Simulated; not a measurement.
# TiSi: symmetry broken, then relaxed, part 3 of 3

The task, for TiSi: relax the cell and break the symmetry and see whether a relaxation comes back.

DFT r2SCAN, scalar-relativistic, plane waves, PAW. Earlier steps stand in the parts before.

### Step 10. Relaxation of the disturbed structure

input.yaml reads:

```yaml
crystal:
  lattice:
    - [1.8153525039, -2.0775108116, 0.0]
    - [1.8153525039, 2.0775108116, 0.0]
    - [0.0, 0.0, 3.8135469854]
  atoms:
    - { symbol: Ti, position: [0.4713604009, 0.5051332145, -0.0059811155] }
    - { symbol: Si, position: [0.0286395991, -0.0051332145, 0.5059811155] }
basis:
  ecutwfc: 500
kpoints:
  mp_grid: { grid: [12, 12, 10] }
hamiltonian:
  xc: r2scan
scf:
  occupations: { method: gaussian, width: 0.15 }
output:
  forces: true
  stress: true
  eigenvalues: true
relax:
  adjacent_minimum: "off"
  f_tol: 0.01
  max_steps: 80
  cell: { stress_tol: 0.1 }
```

Launch:

```
dft run input.yaml --threads 1 --pin off --max-ram 2560MiB --backend cpu --events-out ev --progress --plain --runs-dir out
```

What it wrote:

```text
Warning: RAYON_NUM_THREADS=1 ignored (pool sized by the plan → 1); use --threads N
Engine: dft, aarch64-unknown-linux-gnu
Pseudopotentials: kind: paw
Pseudopotential: Ti, paw, valence charge 12, recommended cutoff 500 eV (meta_gga), Ti.paw
Pseudopotential: Si, paw, valence charge 4, recommended cutoff 500 eV (meta_gga), Si.paw
Functional definition: r2SCAN
  parameter k0 = 0.174
  parameter k1 = 0.065
  parameter a1 = 4.9479
  exchange = r2scan_x(k0 = k0, k1 = k1, a1 = a1)
  correlation = r2scan_c
Crystal: 2 atoms, lattice volume = 28.765 Å³
Basis set: ecut = 500 eV, 729 PW (Γ), exchange–correlation on 96×96×120 points (64 copies of the dense FFT grid, shifted against one another)
Bands: 12, of which v1, the nominal top of the filled ones, is band 8 counted from 1 (7 counted from 0)
Symmetry: 1 space group operations
Space group: P1 (ITA 1), of the structure as read, at distance tolerance 3.1e-5 Å
k-points: 724 of 1440 (time reversal used)
Non-local potential: Ti, projectors of the file, l = 0: 3, l = 1: 2, l = 2: 3, l = 3: 1
Non-local potential: Si, projectors of the file, l = 0: 2, l = 1: 2, l = 2: 2
PAW form: soft (Blöchl's): semilocal exchange-correlation on the pseudo side does not see the compensation charge
PAW frozen core: Ti, regenerated for the run's functional (the file was generated under x = pbe(κ = 0.804, μ = 0.2195149727645171), c = pbe(β = 0.06672455060314922))
PAW frozen core: Si, regenerated for the run's functional (the file was generated under x = pbe(κ = 0.804, μ = 0.2195149727645171), c = pbe(β = 0.06672455060314922))
PAW one-centre angular grid: Ti, 590 points (default); XC on 160 Gauss nodes
PAW one-centre angular grid: Si, 302 points (default); XC on 160 Gauss nodes
Initial density: superposition of atomic densities (neutral atoms: chi_scale 0, normalization atom), corrected by the library's trained network
Initial wavefunctions: pseudopotential atomic-orbital guess
Functional: x = r2scan, c = r2scan; τ floored in thin density (d = 2e-4 eV/Å³)
SCF iter   1: F=—  HF=-3144.427457 eV  |F-HF|=—  |Δ(HF+E_count)|=         —  Δρ=1.32e-2  dr2=4.56e-2  dr2_τ=2.34e-2  ethr=1.77e-3  ⟨swp⟩=5.0  Hψ=48705  notcnv=0
preconditioner: auto → none  [metal: Δε(μ)=0.013 eV  Ē_g=6.827 eV  σ=0.150 eV  W_gap=0.05  n_scr=6 (ndim 8)  ℏωp=19.6 eV  f_vac=0.000  D(μ)=0.99/eV (n_scr^D=6)  sad-step TF]
SCF iter   2: F=—  HF=-3144.470665 eV  |F-HF|=—  |Δ(HF+E_count)|=   4.32e-2  Δρ=4.46e-3  dr2=3.75e-3  dr2_τ=6.73e-4  ethr=2.85e-4  ⟨swp⟩=2.6  Hψ=22122  notcnv=0
SCF iter   3: F=—  HF=-3144.471241 eV  |F-HF|=—  |Δ(HF+E_count)|=   5.77e-4  Δρ=2.00e-3  dr2=7.95e-4  dr2_τ=4.23e-5  ethr=2.35e-5  ⟨swp⟩=2.4  Hψ=12157  notcnv=0
SCF iter   4: F=—  HF=-3144.471617 eV  |F-HF|=—  |Δ(HF+E_count)|=   3.75e-4  Δρ=8.88e-4  dr2=3.22e-4  dr2_τ=1.83e-5  ethr=4.97e-6  ⟨swp⟩=2.7  Hψ=13469  notcnv=0
SCF iter   5: F=—  HF=-3144.471587 eV  |F-HF|=—  |Δ(HF+E_count)|=   3.01e-5  Δρ=1.40e-4  dr2=1.73e-6  dr2_τ=2.80e-7  ethr=2.01e-6  ⟨swp⟩=2.2  Hψ=10560  notcnv=0
SCF iter   6: F=—  HF=-3144.471588 eV  |F-HF|=—  |Δ(HF+E_count)|=   1.24e-6  Δρ=1.84e-5  dr2=7.80e-8  dr2_τ=4.32e-9  ethr=6.25e-10  ⟨swp⟩=3.0  Hψ=35686  notcnv=0
SCF iter   7: F=-3144.471588 eV  HF=-3144.471588 eV  |F-HF|=8.57e-9  |Δ(HF+E_count)|=   4.68e-9  Δρ=6.30e-6  dr2=1.54e-8  dr2_τ=5.04e-10  ethr=4.87e-10  ⟨swp⟩=2.1  Hψ=30079  notcnv=0
SCF 1 converged in 7 iterations: F = -3144.471588 eV  dr2 = 1.54e-8
relax step   1: F+E_penalty+E_count = -3144.47158799 eV  Δ(F+E_penalty+E_count) = +0.000e0 eV  max|allowed force component| = 5.277e-1 eV/Å  Δτ_max = 0.0000 Å  P = +1.003 GPa  Ω = 28.765 Å³  (7 SCF iters, dr2 threshold 1.00e-7 eV, accepted)
Crystal: 2 atoms, lattice volume = 28.693 Å³
Initial density: handed on by an earlier stage of this run
Initial wavefunctions: those handed on with the density
iter 1 solved again at ethr=1.17e-4 eV; its pass at ethr=3.10e-3 eV (dr2=1.88e-2 eV) is discarded
SCF iter   1: F=—  HF=-3144.436072 eV  |F-HF|=—  |Δ(HF+E_count)|=         —  Δρ=8.56e-3  dr2=1.90e-2  dr2_τ=1.43e-1  ethr=1.17e-4  ⟨swp⟩=1.0  Hψ=55530  notcnv=0
preconditioner: auto → none  [metal: Δε(μ)=0.001 eV  Ē_g=6.742 eV  σ=0.150 eV  W_gap=0.00  n_scr=6 (ndim 8)  ℏωp=19.6 eV  f_vac=0.000  D(μ)=1.09/eV (n_scr^D=6)]
SCF iter   2: F=—  HF=-3144.509007 eV  |F-HF|=—  |Δ(HF+E_count)|=   7.29e-2  Δρ=3.30e-3  dr2=1.60e-3  dr2_τ=1.60e-4  ethr=1.17e-4  ⟨swp⟩=2.0  Hψ=16809  notcnv=0
SCF iter   3: F=—  HF=-3144.509463 eV  |F-HF|=—  |Δ(HF+E_count)|=   4.55e-4  Δρ=1.80e-3  dr2=6.18e-4  dr2_τ=4.01e-5  ethr=1.00e-5  ⟨swp⟩=2.1  Hψ=11562  notcnv=0
SCF iter   4: F=—  HF=-3144.509616 eV  |F-HF|=—  |Δ(HF+E_count)|=   1.54e-4  Δρ=1.10e-3  dr2=3.56e-4  dr2_τ=2.03e-5  ethr=3.86e-6  ⟨swp⟩=2.5  Hψ=13137  notcnv=0
SCF iter   5: F=—  HF=-3144.509604 eV  |F-HF|=—  |Δ(HF+E_count)|=   1.24e-5  Δρ=3.83e-4  dr2=1.58e-5  dr2_τ=1.53e-6  ethr=2.22e-6  ⟨swp⟩=2.0  Hψ=9931  notcnv=0
SCF iter   6: F=—  HF=-3144.509621 eV  |F-HF|=—  |Δ(HF+E_count)|=   1.67e-5  Δρ=7.52e-5  dr2=6.09e-7  dr2_τ=4.56e-8  ethr=9.90e-8  ⟨swp⟩=2.6  Hψ=14084  notcnv=0
SCF iter   7: F=-3144.509621 eV  HF=-3144.509621 eV  |F-HF|=1.48e-8  |Δ(HF+E_count)|=   7.32e-7  Δρ=1.24e-5  dr2=1.40e-8  dr2_τ=1.38e-9  ethr=1.25e-9  ⟨swp⟩=5.1  Hψ=39782  notcnv=0
SCF 2 converged in 7 iterations: F = -3144.509621 eV  dr2 = 1.40e-8
relax step   2: F+E_penalty+E_count = -3144.50962136 eV  Δ(F+E_penalty+E_count) = -3.803e-2 eV  max|allowed force component| = 1.263e-1 eV/Å  Δτ_max = 0.0493 Å  P = +0.635 GPa  Ω = 28.693 Å³  energy of the carried Pulay correction = +2.389e-5 eV  (7 SCF iters, dr2 threshold 2.00e-7 eV, accepted)
Crystal: 2 atoms, lattice volume = 28.714 Å³
iter 1 solved again at ethr=4.58e-5 eV; its pass at ethr=3.10e-3 eV (dr2=7.34e-3 eV) is discarded
SCF iter   1: F=—  HF=-3144.450225 eV  |F-HF|=—  |Δ(HF+E_count)|=         —  Δρ=6.97e-3  dr2=7.38e-3  dr2_τ=1.16e-1  ethr=4.58e-5  ⟨swp⟩=1.0  Hψ=56510  notcnv=0
preconditioner: auto → none  [metal: Δε(μ)=0.006 eV  Ē_g=6.730 eV  σ=0.150 eV  W_gap=0.02  n_scr=6 (ndim 8)  ℏωp=19.6 eV  f_vac=0.000  D(μ)=1.07/eV (n_scr^D=6)]
SCF iter   2: F=—  HF=-3144.515836 eV  |F-HF|=—  |Δ(HF+E_count)|=   6.56e-2  Δρ=2.81e-3  dr2=8.25e-4  dr2_τ=7.44e-5  ethr=4.58e-5  ⟨swp⟩=2.0  Hψ=15544  notcnv=0
SCF iter   3: F=—  HF=-3144.516510 eV  |F-HF|=—  |Δ(HF+E_count)|=   6.74e-4  Δρ=9.65e-4  dr2=1.48e-4  dr2_τ=1.15e-5  ethr=5.15e-6  ⟨swp⟩=2.7  Hψ=13059  notcnv=0
SCF iter   4: F=—  HF=-3144.516629 eV  |F-HF|=—  |Δ(HF+E_count)|=   1.19e-4  Δρ=7.53e-4  dr2=2.52e-4  dr2_τ=9.47e-6  ethr=9.25e-7  ⟨swp⟩=2.5  Hψ=13908  notcnv=0
SCF iter   5: F=—  HF=-3144.516585 eV  |F-HF|=—  |Δ(HF+E_count)|=   4.42e-5  Δρ=1.27e-4  dr2=3.02e-6  dr2_τ=2.35e-7  ethr=9.25e-7  ⟨swp⟩=2.4  Hψ=12335  notcnv=0
SCF iter   6: F=-3144.516586 eV  HF=-3144.516586 eV  |F-HF|=1.08e-7  |Δ(HF+E_count)|=   1.26e-6  Δρ=3.72e-5  dr2=1.50e-7  dr2_τ=1.27e-8  ethr=1.25e-9  ⟨swp⟩=3.2  Hψ=35050  notcnv=0
SCF 3 converged in 6 iterations: F = -3144.516586 eV  dr2 = 1.50e-7
relax step   3: F+E_penalty+E_count = -3144.51658641 eV  Δ(F+E_penalty+E_count) = -6.965e-3 eV  max|allowed force component| = 3.810e-3 eV/Å  Δτ_max = 0.0449 Å  P = +0.121 GPa  Ω = 28.714 Å³  energy of the carried Pulay correction = +1.705e-5 eV  (6 SCF iters, dr2 threshold 2.00e-7 eV, accepted)
Crystal: 2 atoms, lattice volume = 28.748 Å³
iter 1 solved again at ethr=2.18e-7 eV; its pass at ethr=3.10e-3 eV (dr2=3.49e-5 eV) is discarded
SCF iter   1: F=—  HF=-3144.516499 eV  |F-HF|=—  |Δ(HF+E_count)|=         —  Δρ=3.86e-4  dr2=3.99e-5  dr2_τ=1.68e-4  ethr=2.18e-7  ⟨swp⟩=2.0  Hψ=55894  notcnv=0
preconditioner: auto → none  [metal: Δε(μ)=0.003 eV  Ē_g=6.729 eV  σ=0.150 eV  W_gap=0.01  n_scr=6 (ndim 8)  ℏωp=19.6 eV  f_vac=0.000  D(μ)=1.06/eV (n_scr^D=6)]
SCF iter   2: F=—  HF=-3144.516657 eV  |F-HF|=—  |Δ(HF+E_count)|=   1.57e-4  Δρ=1.99e-4  dr2=1.21e-5  dr2_τ=7.34e-7  ethr=2.18e-7  ⟨swp⟩=2.0  Hψ=14088  notcnv=0
SCF iter   3: F=—  HF=-3144.516657 eV  |F-HF|=—  |Δ(HF+E_count)|=   2.23e-7  Δρ=1.35e-4  dr2=5.79e-6  dr2_τ=2.88e-7  ethr=7.54e-8  ⟨swp⟩=2.3  Hψ=12252  notcnv=0
SCF iter   4: F=—  HF=-3144.516657 eV  |F-HF|=—  |Δ(HF+E_count)|=   4.03e-7  Δρ=6.01e-5  dr2=5.35e-7  dr2_τ=2.10e-8  ethr=3.62e-8  ⟨swp⟩=2.0  Hψ=9778  notcnv=0
SCF iter   5: F=-3144.516657 eV  HF=-3144.516657 eV  |F-HF|=1.43e-8  |Δ(HF+E_count)|=   2.94e-7  Δρ=1.73e-5  dr2=3.91e-8  dr2_τ=1.44e-9  ethr=1.25e-9  ⟨swp⟩=4.9  Hψ=36158  notcnv=0
SCF 4 converged in 5 iterations: F = -3144.516657 eV  dr2 = 3.91e-8
relax step   4: F+E_penalty+E_count = -3144.51665687 eV  Δ(F+E_penalty+E_count) = -7.046e-5 eV  max|allowed force component| = 3.889e-3 eV/Å  Δτ_max = 0.0009 Å  P = -0.115 GPa  Ω = 28.748 Å³  energy of the carried Pulay correction = +5.495e-6 eV  (5 SCF iters, dr2 threshold 2.00e-7 eV, accepted)
Crystal: 2 atoms, lattice volume = 28.725 Å³
iter 1 solved again at ethr=3.22e-8 eV; its pass at ethr=3.10e-3 eV (dr2=5.16e-6 eV) is discarded
SCF iter   1: F=—  HF=-3144.516644 eV  |F-HF|=—  |Δ(HF+E_count)|=         —  Δρ=1.68e-4  dr2=5.33e-6  dr2_τ=6.08e-5  ethr=3.22e-8  ⟨swp⟩=2.0  Hψ=54962  notcnv=0
preconditioner: auto → none  [metal: Δε(μ)=0.000 eV  Ē_g=6.734 eV  σ=0.150 eV  W_gap=0.00  n_scr=6 (ndim 8)  ℏωp=19.6 eV  f_vac=0.000  D(μ)=1.06/eV (n_scr^D=6)]
SCF iter   2: F=—  HF=-3144.516690 eV  |F-HF|=—  |Δ(HF+E_count)|=   4.61e-5  Δρ=6.97e-5  dr2=6.99e-7  dr2_τ=6.12e-8  ethr=3.22e-8  ⟨swp⟩=2.0  Hψ=14525  notcnv=0
SCF iter   3: F=—  HF=-3144.516691 eV  |F-HF|=—  |Δ(HF+E_count)|=   3.59e-7  Δρ=4.37e-5  dr2=4.78e-7  dr2_τ=2.64e-8  ethr=9.19e-10  ⟨swp⟩=5.5  Hψ=40352  notcnv=0
SCF iter   4: F=-3144.516691 eV  HF=-3144.516691 eV  |F-HF|=5.40e-8  |Δ(HF+E_count)|=   3.14e-8  Δρ=2.18e-5  dr2=1.21e-7  dr2_τ=7.32e-9  ethr=9.19e-10  ⟨swp⟩=2.6  Hψ=31142  notcnv=0
SCF 5 converged in 4 iterations: F = -3144.516691 eV  dr2 = 1.21e-7
relax step   5: F+E_penalty+E_count = -3144.51669062 eV  Δ(F+E_penalty+E_count) = -3.374e-5 eV  max|allowed force component| = 6.237e-4 eV/Å  Δτ_max = 0.0009 Å  P = +0.014 GPa  Ω = 28.725 Å³  energy of the carried Pulay correction = +1.337e-5 eV  (4 SCF iters, dr2 threshold 1.47e-7 eV, accepted)
Initial wavefunctions: pseudopotential atomic-orbital guess (no wavefunctions were taken with the density)
iter 1 solved again at ethr=3.65e-8 eV; its pass at ethr=3.10e-3 eV (dr2=5.84e-6 eV) is discarded
SCF iter   1: F=—  HF=-3144.516676 eV  |F-HF|=—  |Δ(HF+E_count)|=         —  Δρ=2.44e-5  dr2=1.25e-7  dr2_τ=3.65e-8  ethr=3.65e-8  ⟨swp⟩=2.9  Hψ=70723  notcnv=0
preconditioner: auto → none  [metal: Δε(μ)=0.001 eV  Ē_g=6.735 eV  σ=0.150 eV  W_gap=0.00  n_scr=6 (ndim 8)  ℏωp=19.6 eV  f_vac=0.000  D(μ)=1.06/eV (n_scr^D=6)]
SCF iter   2: F=—  HF=-3144.516676 eV  |F-HF|=—  |Δ(HF+E_count)|=   1.74e-7  Δρ=1.99e-5  dr2=1.45e-7  dr2_τ=8.12e-9  ethr=7.78e-10  ⟨swp⟩=2.7  Hψ=14207  notcnv=0
SCF iter   3: F=—  HF=-3144.516676 eV  |F-HF|=—  |Δ(HF+E_count)|=   1.45e-8  Δρ=8.29e-6  dr2=6.76e-9  dr2_τ=1.36e-9  ethr=7.78e-10  ⟨swp⟩=2.3  Hψ=11457  notcnv=0
SCF iter   4: F=—  HF=-3144.516676 eV  |F-HF|=—  |Δ(HF+E_count)|=   1.68e-8  Δρ=1.14e-6  dr2=2.99e-10  dr2_τ=2.09e-11  ethr=4.23e-11  ⟨swp⟩=2.5  Hψ=14096  notcnv=0
SCF iter   5: F=-3144.516676 eV  HF=-3144.516676 eV  |F-HF|=1.27e-11  |Δ(HF+E_count)|=  1.26e-10  Δρ=2.88e-7  dr2=7.07e-12  dr2_τ=7.73e-13  ethr=1.00e-12  ⟨swp⟩=4.2  Hψ=28135  notcnv=0
SCF 6 converged in 5 iterations: F = -3144.516676 eV  dr2 = 7.07e-12
relax step   6: F+E_penalty+E_count = -3144.51667587 eV  Δ(F+E_penalty+E_count) = +1.475e-5 eV  max|allowed force component| = 4.851e-4 eV/Å  Δτ_max = 0.0000 Å  P = +0.012 GPa  Ω = 28.725 Å³  stress off target by 2.47e-2 GPa  SCF on the basis re-selected at this cell (its energy is not comparable with the rows above)  (5 SCF iters)
basis re-selected at this cell: Δ(F+E_penalty+E_count) = +1.475e-5 eV, ΔP = -0.001 GPa vs the last step (what re-selecting the basis moved, of the pressure what is left beyond the Pulay correction that the steps carried, after the strain that the cell walked since its last selection, with what the two solves' SCF thresholds leave and, on support functions, any second-order correction that the steps lacked; it is no measure of the basis error at this ecutwfc). This SCF's stress stands 2.47e-2 GPa from its target on what of the cell is left free (relax.cell.stress_tol is 1.00e-1 GPa) and its largest allowed force component is 4.85e-4 eV/Å (relax.f_tol is 1.00e-2 eV/Å): within both
SCF converged after 5 iterations
Free energy (F): -3144.516676 eV
Harris-Foulkes:  -3144.516676 eV  (|F-HF|=1.27e-11)
Internal energy: -3144.504751 eV  (E = F + TS)
E sigma→0 (E₀):  -3144.510714 eV
Entropy (-TS):   -0.011925 eV (-5.962 meV/atom)
Fermi energy:    13.780023 eV
--- Per-component energies (eV) ---
  E_band       = -137.901682
  E_kinetic    = 317.841309
  E_local      = -948.488205  (includes V_loc(G=0)·N_el)
  E_nonlocal   = 32.294859
  E_hartree    = 409.504064
  E_xc         = -146.661580
  E_vxc        = -186.124867  (∫ρ·V_xc dr)
  E_paw        = -1576.882033  (= ΣΔE_a)
  E_vpaw       = -183.777288  (= ΣTr[D̂ρ^β])
  E_aug_tail   = 0.000105  (compensation charges beyond the density's cutoff)
  E_vtau       = 11.344284  (kinetic-family band-sum trace: ∫τ·v_τ [+ j·A + Jᵃ·Aᵃ] dr)
  E_ewald      = -1231.783381
  E_core_change = -0.329890  (= ΣΔE_core)
  E_smearing   = -0.011925  (= −TS)
  E_closure    = 0.000000  (closes the sum)
  Σ components = -3144.516676   (vs F -3144.516676, Δ=0.00e0)
--- Forces (eV/Å), atoms counted from 1 ---
  atom   1  Ti    -0.00020992     0.00048631    -0.00010954
  atom   2  Si     0.00020910    -0.00048383     0.00010928
  max |Σ_I F_I| component: 2.49e-6 eV/Å
--- Stress (GPa, compression-positive) ---
        0.016194      -0.005424      -0.005097
       -0.005424       0.001923      -0.010917
       -0.005097      -0.010917       0.018600
  P = ⅓ Tr σ = 0.0122 GPa (0.122 kbar)
--- Band table (eV; the first three rows and the last of 724) ---
  k-point 0: bands = ["-45.3110", "-20.6827", "-20.2046", "-20.1070", "1.1036", "11.0862", "11.6493", "12.3353", "15.6632", "16.3340", "17.1893", "19.4464"]
  k-point 1: bands = ["-45.3108", "-20.6872", "-20.2044", "-20.1068", "1.2027", "10.1754", "12.3631", "12.4104", "15.5208", "16.2467", "17.1965", "19.7284"]
  k-point 2: bands = ["-45.3103", "-20.6990", "-20.2040", "-20.1064", "1.4850", "8.9889", "12.4378", "13.2003", "15.2078", "16.0427", "17.2148", "20.4479"]
  k-point 723: bands = ["-45.1476", "-20.7348", "-20.6583", "-20.5526", "8.5739", "9.6697", "9.9305", "10.7841", "16.1222", "16.2178", "16.5884", "18.1101"]
--- Relaxed structure (5 steps of the walk, 5 accepted, 1 SCFs on fresh bases) ---
  F+E_penalty+E_count = -3144.51667587 eV   max|allowed force component| = 4.851e-4 eV/Å   (the final SCF, on the basis selected at the relaxed cell)
  cell:  # Å, volume = 28.7247 Å³
    - [1.821150390236433, -2.0682224041028525, -0.0007560152422505119]
    - [1.8212620605665697, 2.0683199829035464, 0.0008147649035779924]
    - [6.17082889872242e-5, 0.001441687777604648, 3.8129321685580546]
  atoms:
    - { symbol: Ti, position: [0.500046089437596, 0.49996332701657004, 1.589172245483289e-6] }
    - { symbol: Si, position: [-4.608943759615487e-5, 3.667298343004117e-5, 0.4999984108277546] }
```

It took 4.6 min on 1 thread of Arm Neoverse V2, shared host; peak memory 0.78 GiB.

Relaxation path:

| step | E - E(step 1) (eV/cell) | largest force component (eV/Å) | pressure (GPa) | volume (Å³) |
| --- | --- | --- | --- | --- |
| 1 | 0.0000 | 0.5277 | 1.00 | 28.76 |
| 2 | -0.0380 | 0.1263 | 0.64 | 28.69 |
| 3 | -0.0450 | 0.0038 | 0.12 | 28.71 |
| 4 | -0.0451 | 0.0039 | -0.11 | 28.75 |
| 5 | -0.0451 | 0.0006 | 0.01 | 28.72 |
| 6 | -0.0451 | 0.0005 | 0.01 | 28.72 |

Step 1 is the start. Step 6 repeats the geometry before it on a plane-wave basis chosen anew for that cell, so its energy need not be comparable with the rows above.

|  | before | after | change |
| --- | --- | --- | --- |
| a (Å) | 2.759 | 2.756 | -0.1 % |
| b (Å) | 2.759 | 2.756 | -0.1 % |
| c (Å) | 3.814 | 3.813 | 0.0 % |
| α (°) | 90.00 | 89.97 | 0.0 % |
| β (°) | 90.00 | 90.03 | 0.0 % |
| γ (°) | 97.71 | 97.27 | -0.4 % |
| volume (Å³/atom) | 14.38 | 14.36 | -0.1 % |
| shortest distance (Å) | 2.545 | 2.636 | +3.6 % |
| space group (0.01 Å) | P1 | Cmmm | changed |

### Step 11. Results

The summary covers parts 1 to 3. Changes of volume or cell count from the first structure of part 1.

```
                                                                         quantity                                                                      value
                                                      relaxed cell (conventional)  a = 3.631 Å, b = 4.155 Å, c = 3.814 Å, α = 90.00°, β = 90.00°, γ = 90.00°
                                                             space group (0.01 Å)                                                              Cmmm (No. 65)
                                                                           volume                                                              14.38 Å³/atom
          formation energy (elements from runs with the same settings, not shown)                                                              -0.54 eV/atom
                  cost of the disturbance (symmetry broken, then relaxed, step 8)                                                              22.4 meV/atom
end of the relaxation, from the reference (symmetry broken, then relaxed, step 8)                                                              -0.1 meV/atom
                        final space group (symmetry broken, then relaxed, step 8)                                    Cmmm (tolerance 0.05 Å; reference Cmmm)
                            volume change (symmetry broken, then relaxed, step 8)                                                                    -0.14 %
```

In words: The relaxed volume is 1.7 % smaller than at the start. Symmetry broken, then relaxed, step 8: the relaxation returns to the undisturbed structure, within 1.5 meV/atom: a sign of a true local minimum against this disturbance.
